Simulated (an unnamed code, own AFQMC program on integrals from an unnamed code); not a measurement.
**GeNH (triplet): AFQMC on the coupled-cluster ladder at distance Ge1–N2 = 2.591 Å, cc-pVDZ**

How near does AFQMC come to the top of the ladder for GeNH (triplet)?

Computed with the unnamed code, Gaussian basis, and an in-house AFQMC program on its integrals; all values are calculated. Level: cc-pVDZ, frozen cores.

Plan: PBE (unrestricted); r2SCAN (unrestricted); PBE0 (unrestricted); B3LYP (unrestricted); wB97M-V (unrestricted); B2PLYP (unrestricted); CCSD(T) on ROHF; CCSDT(Q) on ROHF; Phaseless AFQMC, CISD trial on ROHF; CCSD(T) on UHF; CCSDT(Q) on UHF; Phaseless AFQMC, CISD trial on UHF; Phaseless AFQMC, CID trial on UHF.

4 further runs of the same task are left out: 4 that didn't finish.

### 1 The geometry

The geometry derives from a PBE0/def2-TZVP stationary point (not a proven minimum). One bond is set to the value named and the two fragments are kept rigid. No spin-orbit coupling is included. The filled d shell of Ge may be among the frozen orbitals whatever the setting's name suggests; the logs give the count.

3 atoms, charge 0, spin multiplicity 3.

Atoms are counted from 1 here; the program's logs count them from 0.

Bond lengths: Ge1–H3 1.601 Å.

Coordinates:

```xyz
3
GeHN
Ge    0.0000   -0.0331    0.4122
N     0.0000    0.0594   -2.1772
H     0.0000    1.5622    0.5491
```

### 2 PBE (unrestricted)

The input, in.yaml:

```yaml
crystal:
  periodic: [false, false, false]
  atoms:
    - {symbol: Ge, position_ang: [0.000000, -0.033136, 0.412188]}
    - {symbol: N, position_ang: [0.000000, 0.059429, -2.177158]}
    - {symbol: H, position_ang: [0.000000, 1.562157, 0.549092]}
basis:
  gaussian: {orbitals: cc-pVDZ}
magnetization: {spin_polarized: true, initial_magnetization: 2}
hamiltonian: {xc: {name: PBE}}
output: {orbitals: {seedname: orbitals}}
```

Command:

```
> dft run in.yaml --threads 1 --pin off --events-out ev --progress --plain --max-ram 1382MiB
```

Standard output:

```text
Functional definition: PBE
  name "PBE"
  cite "Perdew, Burke & Ernzerhof, Phys. Rev. Lett. 77, 3865 (1996) doi:10.1103/PhysRevLett.77.3865"
  parent pbe
  parameter kappa = 0.804
  parameter beta = 0.06672455060314922
  exchange = pbe_x(kappa = kappa, mu = beta*pi^2/3)
  correlation = pbe_c(beta = beta)
508 factors; integrals over basis functions are off by at most 1.2e-3 eV
mean field evaluation 1: about -58001.8694 eV, gradient 2.9e1 eV
mean field evaluation 2: about -57883.2551 eV, gradient 9.2e1 eV
mean field evaluation 4: about -58007.5302 eV, gradient 4.8e0 eV
mean field evaluation 8: about -58007.7397 eV, gradient 1.4e-1 eV
mean field evaluation 16: about -58007.7405 eV, gradient 2.7e-4 eV
mean field evaluation 32: about -58006.2365 eV, gradient 1.0e1 eV
mean field evaluation 64: about -58006.1352 eV, gradient 1.4e0 eV
mean field evaluation 96: about -58003.5718 eV, gradient 8.8e0 eV
mean field -58007.74047963 eV, -2131.7451435678 hartree, gradient 1.7e-5 eV, S^2 2.080799; 13 other end points of the search recorded, 0 dependent functions left out
reference -58007.74050414 eV, -2131.7451444686 hartree; 21, 19 occupied and 25, 27 virtual orbitals, 508 factors
Total energy: -58007.74050414 eV, -2131.7451444686 hartree
```

Wall time 3.1 s (1 thread of Intel Xeon 6975P-C (Granite Rapids), shared host).

From the report: ⟨S²⟩ of the determinant 2.081 (pure triplet: 2.00).

### 3 r2SCAN (unrestricted)

in.yaml: that of step 2 with these lines changed.

```diff
@@ -9,3 +9,2 @@
 magnetization: {spin_polarized: true, initial_magnetization: 2}
-hamiltonian: {xc: {name: PBE}}
-output: {orbitals: {seedname: orbitals}}
+hamiltonian: {xc: {name: r2SCAN}}
```

The command is unchanged.

Standard output, cut to the lines that bear on the results:

```text
Functional definition: r2SCAN
  name "r2SCAN"
  cite "Furness, Kaplan, Ning, Perdew & Sun, J. Phys. Chem. Lett. 11, 8208 (2020) doi:10.1021/acs.jpclett.0c02405"
  cite "Furness, Kaplan, Ning, Perdew & Sun, J. Phys. Chem. Lett. 11, 9248 (2020) doi:10.1021/acs.jpclett.0c03077"
  parent r2scan
[...]
508 factors; integrals over basis functions are off by at most 1.2e-3 eV
[...]
mean field -58016.94297498 eV, -2132.0833290340 hartree, gradient 4.5e-6 eV, S^2 2.251742; 5 other end points of the search recorded, 0 dependent functions left out
reference -58016.94298327 eV, -2132.0833293390 hartree; 21, 19 occupied and 25, 27 virtual orbitals, 508 factors
Total energy: -58016.94298327 eV, -2132.0833293390 hartree
```

Run time: 3.5 s. Hardware: 1 thread of Intel Xeon 6975P-C (Granite Rapids), shared host.

From the report: ⟨S²⟩ of the determinant 2.252 (pure triplet: 2.00).

### 4 PBE0 (unrestricted)

in.yaml: that of step 3 with these lines changed.

```diff
@@ -9,2 +9,3 @@
 magnetization: {spin_polarized: true, initial_magnetization: 2}
-hamiltonian: {xc: {name: r2SCAN}}
+hamiltonian: {xc: {name: PBE0}}
+output: {orbitals: {seedname: orbitals}}
```

The command is unchanged.

Standard output, cut to the lines that bear on the results:

```text
Functional definition: PBE0
  name "PBE0"
  cite "Adamo & Barone, J. Chem. Phys. 110, 6158 (1999) doi:10.1063/1.478522"
  cite "Perdew, Burke & Ernzerhof, Phys. Rev. Lett. 77, 3865 (1996) doi:10.1103/PhysRevLett.77.3865"
  parent pbe
[...]
508 factors; integrals over basis functions are off by at most 1.2e-3 eV
[...]
mean field -58009.14517795 eV, -2131.7967652787 hartree, gradient 6.5e-6 eV, S^2 2.240762; 2 other end points of the search recorded, 0 dependent functions left out
reference -58009.14519676 eV, -2131.7967659700 hartree; 21, 19 occupied and 25, 27 virtual orbitals, 508 factors
Total energy: -58009.14519676 eV, -2131.7967659700 hartree
```

It took 1.3 s on 1 thread of Intel Xeon 6975P-C (Granite Rapids), shared host.

From the report: ⟨S²⟩ of the determinant 2.241 (pure triplet: 2.00).

### 5 B3LYP (unrestricted)

in.yaml: that of step 4 with these lines changed.

```diff
@@ -9,3 +9,2 @@
 magnetization: {spin_polarized: true, initial_magnetization: 2}
-hamiltonian: {xc: {name: PBE0}}
-output: {orbitals: {seedname: orbitals}}
+hamiltonian: {xc: {name: B3LYP}}
```

The command is unchanged.

Standard output, cut to the lines that bear on the results:

```text
Functional definition: B3LYP
  name "B3LYP"
  cite "Stephens, Devlin, Chabalowski & Frisch, J. Phys. Chem. 98, 11623 (1994) doi:10.1021/j100096a001"
  cite "Becke, Phys. Rev. A 38, 3098 (1988) doi:10.1103/PhysRevA.38.3098"
  cite "Lee, Yang & Parr, Phys. Rev. B 37, 785 (1988) doi:10.1103/PhysRevB.37.785"
  cite "Vosko, Wilk & Nusair, Can. J. Phys. 58, 1200 (1980) doi:10.1139/p80-159"
[...]
508 factors; integrals over basis functions are off by at most 1.2e-3 eV
[...]
mean field -58019.45329577 eV, -2132.1755816215 hartree, gradient 1.4e-5 eV, S^2 2.172548; 5 other end points of the search recorded, 0 dependent functions left out
reference -58019.45347310 eV, -2132.1755881382 hartree; 21, 19 occupied and 25, 27 virtual orbitals, 508 factors
Total energy: -58019.45347310 eV, -2132.1755881382 hartree
```

Run time: 2 s. Hardware: 1 thread of Intel Xeon 6975P-C (Granite Rapids), shared host.

From the report: ⟨S²⟩ of the determinant 2.173 (pure triplet: 2.00).

### 6 wB97M-V (unrestricted)

in.yaml: that of step 5 with these lines changed.

```diff
@@ -9,2 +9,3 @@
 magnetization: {spin_polarized: true, initial_magnetization: 2}
-hamiltonian: {xc: {name: B3LYP}}
+hamiltonian: {xc: {name: wB97M-V}}
+output: {orbitals: {seedname: orbitals}}
```

Launched as before.

Standard output, cut to the lines that bear on the results:

```text
Functional definition: wB97M-V
  name "wB97M-V"
  cite "Mardirossian & Head-Gordon, J. Chem. Phys. 144, 214110 (2016) doi:10.1063/1.4952647"
  cite "Becke, J. Chem. Phys. 107, 8554 (1997) doi:10.1063/1.475007"
  cite "Vydrov & Van Voorhis, J. Chem. Phys. 133, 244103 (2010) doi:10.1063/1.3521275"
  # Of w^i u^j: cxij and so on, Table III.
[...]
  gx(w, u) = 1 - cx + cx01*u + cx10*w
  gss(w, u) = css00 + css04*u^4 + css10*w + css20*w^2 + css43*w^4*u^3
  gos(w, u) = cos00 + cos10*w + (cos20 + cos21*u)*w^2 + (cos60 + cos61*u)*w^6
[...]
      + integral(e_c_pw_mod_opposite_spin*gos(b97_w_opposite, b97_u_opposite)) + vv10(b, c)
508 factors; integrals over basis functions are off by at most 1.2e-3 eV
132 factors; integrals over basis functions are off by at most 1.1e-5 eV
[...]
mean field -58014.33633529 eV, -2131.9875367922 hartree, gradient 8.3e-6 eV, S^2 2.310502; 1 other end points of the search recorded, 0 dependent functions left out
reference -58014.33636378 eV, -2131.9875378395 hartree; 21, 19 occupied and 25, 27 virtual orbitals, 508 factors
Total energy: -58014.33636378 eV, -2131.9875378395 hartree
```

Run time: 5.5 s. Hardware: 1 thread of Intel Xeon 6975P-C (Granite Rapids), shared host.

From the report: ⟨S²⟩ of the determinant 2.311 (pure triplet: 2.00).

### 7 B2PLYP (unrestricted)

in.yaml: that of step 6 with these lines changed.

```diff
@@ -9,3 +9,3 @@
 magnetization: {spin_polarized: true, initial_magnetization: 2}
-hamiltonian: {xc: {name: wB97M-V}}
-output: {orbitals: {seedname: orbitals}}
+hamiltonian: {xc: {name: B2PLYP}}
+correlation: {electrons: outside_noble_gas}
```

The command is unchanged.

Standard output, cut to the lines that bear on the results:

```text
Functional definition: B2PLYP
  name "B2PLYP"
  cite "Grimme, J. Chem. Phys. 124, 034108 (2006) doi:10.1063/1.2148954"
  cite "Becke, Phys. Rev. A 38, 3098 (1988) doi:10.1103/PhysRevA.38.3098"
  cite "Lee, Yang & Parr, Phys. Rev. B 37, 785 (1988) doi:10.1103/PhysRevB.37.785"
[...]
508 factors; integrals over basis functions are off by at most 1.2e-3 eV
[...]
mean field -58003.84223956 eV, -2131.6018858874 hartree, gradient 3.3e-6 eV, S^2 2.458360; 6 other end points of the search recorded, 0 dependent functions left out
15 core orbitals not correlated: weight in the atoms' cores, before any rotation towards them, 0.999 or more for the frozen orbitals, at most 0.000 for the correlated occupied ones
reference -58003.84235364 eV, -2131.6018900800 hartree; 6, 4 occupied and 25, 27 virtual orbitals, 508 factors
second order -5.30438130 eV of doubles, -0.00000000 eV of singles
Total energy: -58005.27453660 eV, -2131.6545218327 hartree
```

It took 3.5 s on 1 thread of Intel Xeon 6975P-C (Granite Rapids), shared host.

From the report: ⟨S²⟩ of the determinant 2.458 (pure triplet: 2.00).

### 8 CCSD(T) on ROHF

in.yaml: that of step 7 with these lines changed.

```diff
@@ -8,4 +8,3 @@
   gaussian: {orbitals: cc-pVDZ}
-magnetization: {spin_polarized: true, initial_magnetization: 2}
-hamiltonian: {xc: {name: B2PLYP}}
-correlation: {electrons: outside_noble_gas}
+magnetization: {spin_polarized: false, initial_magnetization: 2}
+correlation: {method: ccsd_t, electrons: outside_noble_gas, hamiltonian_folder: ham}
```

Same command.

Standard output, cut to the lines that bear on the results:

```text
Functional definition: HF
  name "HF"
  cite "Fock, Z. Phys. 61, 126 (1930) doi:10.1007/BF01340294"
  parent pbe
[...]
508 factors; integrals over basis functions are off by at most 1.2e-3 eV
[...]
mean field -57965.82223485 eV, -2130.2046764852 hartree, gradient 1.4e-6 eV, S^2 2.000000; 14 other end points of the search recorded, 0 dependent functions left out
[...]
determinant -57965.82223485 eV, -2130.2046764852 hartree, with singles and doubles -57972.16062057 eV, -2130.4376078641 hartree
determinant -57964.30313954 eV, -2130.1488507622 hartree, with singles and doubles -57971.09517112 eV, -2130.3984533191 hartree
determinant -57963.97565727 eV, -2130.1368160108 hartree, with singles and doubles -57969.79044743 eV, -2130.3505056079 hartree
determinant -57963.49318460 eV, -2130.1190854672 hartree, with singles and doubles -57969.20874336 eV, -2130.3291283776 hartree
[...]
determinant -57965.51391623 eV, -2130.1933459850 hartree, with singles and doubles -57972.16306059 eV, -2130.4376975334 hartree
determinant -57965.51391623 eV, -2130.1933459850 hartree, with singles and doubles -57972.16446356 eV, -2130.4377490913 hartree
determinant -57965.82223485 eV, -2130.2046764852 hartree, with singles and doubles -57972.16699588 eV, -2130.4378421526 hartree
unrestricted determinant -57967.12399346 eV, -2130.2525152318 hartree, S^2 3.0493
15 core orbitals not correlated: weight in the atoms' cores, before any rotation towards them, 1.000 or more for the frozen orbitals, at most 0.000 for the correlated occupied ones
reference -57965.82223485 eV, -2130.2046764852 hartree; 6, 4 occupied and 25, 27 virtual orbitals, 508 factors
second order -4.92292000 eV of doubles, -0.11624859 eV of singles
cycle   1  -6.34475974 eV  change    1.3e-6 eV  update   2.4e-6
perturbative correction -0.22791757 eV, -0.0083758161 hartree
Total energy: -57972.39491216 eV, -2130.4462179212 hartree
```

Wall time 7.5 s (1 thread of Intel Xeon 6975P-C (Granite Rapids), shared host).

From the report: correlation -6.5727 eV; T1 0.063; largest double amplitude 0.19.

This run also writes the integrals to the folder ham.

### 9 CCSDT(Q) on ROHF

in.yaml: that of step 8 with these lines changed.

```diff
@@ -9,2 +9,2 @@
 magnetization: {spin_polarized: false, initial_magnetization: 2}
-correlation: {method: ccsd_t, electrons: outside_noble_gas, hamiltonian_folder: ham}
+correlation: {method: ccsdt_q, electrons: outside_noble_gas}
```

The command is unchanged.

Standard output, cut to the lines that bear on the results:

```text
Functional definition: HF
  name "HF"
  cite "Fock, Z. Phys. 61, 126 (1930) doi:10.1007/BF01340294"
  parent pbe
[...]
877 factors; integrals over basis functions are off by at most 1.6e-7 eV
[...]
mean field -57965.82230991 eV, -2130.2046792437 hartree, gradient 1.9e-6 eV, S^2 2.000000; 14 other end points of the search recorded, 0 dependent functions left out
[...]
determinant -57965.82230991 eV, -2130.2046792437 hartree, with singles and doubles -57972.16069207 eV, -2130.4376104916 hartree
determinant -57964.30322330 eV, -2130.1488538405 hartree, with singles and doubles -57971.09519966 eV, -2130.3984543677 hartree
determinant -57963.97575595 eV, -2130.1368196372 hartree, with singles and doubles -57969.79054294 eV, -2130.3505091178 hartree
determinant -57963.49327756 eV, -2130.1190888834 hartree, with singles and doubles -57969.20884336 eV, -2130.3291320526 hartree
[...]
determinant -57965.51398743 eV, -2130.1933486014 hartree, with singles and doubles -57972.16313503 eV, -2130.4377002690 hartree
determinant -57965.51398743 eV, -2130.1933486014 hartree, with singles and doubles -57972.16453575 eV, -2130.4377517443 hartree
determinant -57965.82230991 eV, -2130.2046792437 hartree, with singles and doubles -57972.16706746 eV, -2130.4378447831 hartree
unrestricted determinant -57967.12406385 eV, -2130.2525178186 hartree, S^2 3.0493
15 core orbitals not correlated: weight in the atoms' cores, before any rotation towards them, 1.000 or more for the frozen orbitals, at most 0.000 for the correlated occupied ones
reference -57965.82230991 eV, -2130.2046792437 hartree; 6, 4 occupied and 25, 27 virtual orbitals, 877 factors
second order -4.92294283 eV of doubles, -0.11624707 eV of singles
cycle   1  -5.77141647 eV  change   -7.3e-1 eV  update   1.1e-1
[...]
cycle  31  -6.63325687 eV  change   -2.8e-7 eV  update   6.7e-7
perturbative correction -0.02229876 eV, -0.0008194644 hartree
Total energy: -57972.47786554 eV, -2130.4492664017 hartree
```

It took 17 s on 1 thread of Intel Xeon 6975P-C (Granite Rapids), shared host; peak memory 0.28 GiB.

From the report: correlation -6.6556 eV; T1 0.058; largest double amplitude 0.23.

### 10 Phaseless AFQMC, CISD trial on ROHF

It reads the integrals that the CCSD(T) run on this determinant wrote.

Command:

```
> afqmc ham --method phaseless --trial cisd --walkers 60 --populations 1 --least-time 40 --time-step 0.005 --steps-per-block 50 --equilibration-blocks 40 --max-blocks 300 --target-error 0.00076 --factor-cut 1e-05 --start spin_pure --seed 484 --release-times 0.24,0.51,0.99,1.62,2.4 --release-step 0.03 --release-every 4 --taylor-order 6
```

Standard output:

```text
orbitals 31  electrons 6 4  factors 223 of 508
reference energy -2130.20467649 Eh
CCSD correlation -0.23316553 Eh in 19 cycles, weight of the determinant in the CISD state 0.7891
energy of the start -2130.437841 Eh
 block  time / (1/Eh)  mean weight  energy / Eh
     1     0.250  0.9995  -2130.434617
     2     0.500  1.0004  -2130.434672
     3     0.750  1.0030  -2130.435213
     4     1.000  1.0006  -2130.437204
     5     1.250  0.9984  -2130.441768
     6     1.500  0.9983  -2130.444351
     7     1.750  1.0003  -2130.443004
     8     2.000  0.9996  -2130.446477
     9     2.250  1.0004  -2130.438585
    10     2.500  1.0001  -2130.445902
    11     2.750  1.0016  -2130.445183
    16     4.000  1.0011  -2130.450738
    21     5.250  1.0002  -2130.443050
    26     6.500  1.0014  -2130.448922
    31     7.750  1.0001  -2130.440707
    36     9.000  1.0012  -2130.444674
    41    10.250  0.9996  -2130.443413
    46    11.500  0.9992  -2130.444701
    51    12.750  1.0027  -2130.456323
    56    14.000  1.0002  -2130.449882
    61    15.250  0.9988  -2130.443105
    66    16.500  0.9997  -2130.442871
    71    17.750  1.0004  -2130.447113
    76    19.000  1.0001  -2130.446832
    81    20.250  1.0009  -2130.446460
    86    21.500  1.0023  -2130.444347
    91    22.750  0.9987  -2130.443648
    96    24.000  1.0013  -2130.444792
   101    25.250  1.0001  -2130.447531
   106    26.500  1.0022  -2130.442576
   111    27.750  0.9992  -2130.449624
   116    29.000  1.0014  -2130.446882
   121    30.250  0.9991  -2130.442024
   126    31.500  0.9999  -2130.439558
   131    32.750  1.0013  -2130.444975
   136    34.000  0.9978  -2130.452133
   141    35.250  0.9995  -2130.451771
   146    36.500  0.9986  -2130.442559
   151    37.750  0.9991  -2130.450711
   156    39.000  0.9992  -2130.439485
   161    40.250  1.0001  -2130.442889
   166    41.500  1.0011  -2130.444538
   171    42.750  1.0023  -2130.444958
   176    44.000  0.9994  -2130.457630
   181    45.250  1.0001  -2130.443887
   186    46.500  0.9992  -2130.442089
   191    47.750  1.0008  -2130.442020
   196    49.000  0.9996  -2130.446691
blocks merged  error / Eh  count
     1  0.000373  160
     2  0.000461  80
     4  0.000533  40
     8  0.000631  20
    16  0.000647  10
released: time / (1/Eh)  energy / Eh  error  mean overlap
  0.24  -2130.445507  0.000664  1.0041
  0.51  -2130.446653  0.000652  0.9926
  0.99  -2130.447365  0.000895  1.0093
  1.62  -2130.446596  0.001071  1.0220
  2.40  -2130.448338  0.001494  0.9834
energy -2130.445845 +/- 0.000631 Eh
```

Energy -57972.3848 ± 0.0172 eV. Caveats: constraint bias not in the error.

### 11 CCSD(T) on UHF

in.yaml: that of step 9 with these lines changed.

```diff
@@ -8,3 +8,3 @@
   gaussian: {orbitals: cc-pVDZ}
-magnetization: {spin_polarized: false, initial_magnetization: 2}
-correlation: {method: ccsdt_q, electrons: outside_noble_gas}
+magnetization: {spin_polarized: true, initial_magnetization: 2}
+correlation: {method: ccsd_t, electrons: outside_noble_gas, hamiltonian_folder: ham}
```

Command:

```
> dft run in.yaml --threads 1 --pin off --events-out ev --progress --plain --max-ram 1382MiB
```

Standard output, cut to the lines that bear on the results:

```text
Functional definition: HF
  name "HF"
  cite "Fock, Z. Phys. 61, 126 (1930) doi:10.1007/BF01340294"
  parent pbe
[...]
508 factors; integrals over basis functions are off by at most 1.2e-3 eV
[...]
mean field -57967.12399346 eV, -2130.2525152318 hartree, gradient 2.4e-6 eV, S^2 3.049287; 21 other end points of the search recorded, 0 dependent functions left out
determinant -57967.12399346 eV, -2130.2525152318 hartree, with singles and doubles -57971.87037908 eV, -2130.4269416860 hartree
determinant -57967.03504897 eV, -2130.2492465821 hartree, with singles and doubles -57972.18526030 eV, -2130.4385133575 hartree
determinant -57965.55205093 eV, -2130.1947474094 hartree, with singles and doubles -57970.76192173 eV, -2130.3862066300 hartree
determinant -57965.46071753 eV, -2130.1913909689 hartree, with singles and doubles -57970.46760003 eV, -2130.3753905070 hartree
[...]
determinant -57964.35977003 eV, -2130.1509318944 hartree, with singles and doubles -57970.51299457 eV, -2130.3770587254 hartree
determinant -57964.17043911 eV, -2130.1439741114 hartree, with singles and doubles -57969.79112372 eV, -2130.3505304608 hartree
determinant -57967.12399346 eV, -2130.2525152318 hartree, with singles and doubles -57971.87720477 eV, -2130.4271925255 hartree
determinant -57967.03504897 eV, -2130.2492465821 hartree, with singles and doubles -57972.21522461 eV, -2130.4396145255 hartree
[...]
15 core orbitals not correlated: weight in the atoms' cores, before any rotation towards them, 1.000 or more for the frozen orbitals, at most 0.000 for the correlated occupied ones
reference -57967.03504897 eV, -2130.2492465821 hartree; 6, 4 occupied and 25, 27 virtual orbitals, 508 factors
second order -3.91044339 eV of doubles, -0.00000000 eV of singles
cycle   1  -5.18017255 eV  change    3.1e-6 eV  update   4.1e-6
perturbative correction -0.14820033 eV, -0.0054462615 hartree
Total energy: -57972.36342184 eV, -2130.4450606735 hartree
```

Run time: 7.5 s. Hardware: 1 thread of Intel Xeon 6975P-C (Granite Rapids), shared host.

From the report: ⟨S²⟩ of the determinant 2.732 (pure triplet: 2.00); correlation -5.3284 eV; T1 0.054; largest double amplitude 0.11. The determinant is far from a pure spin state, so its energy mixes those of several spin states (harmless only where they are near-degenerate, as at dissociation).

This run also writes the integrals to the folder ham.

[end of part 1 of 2]
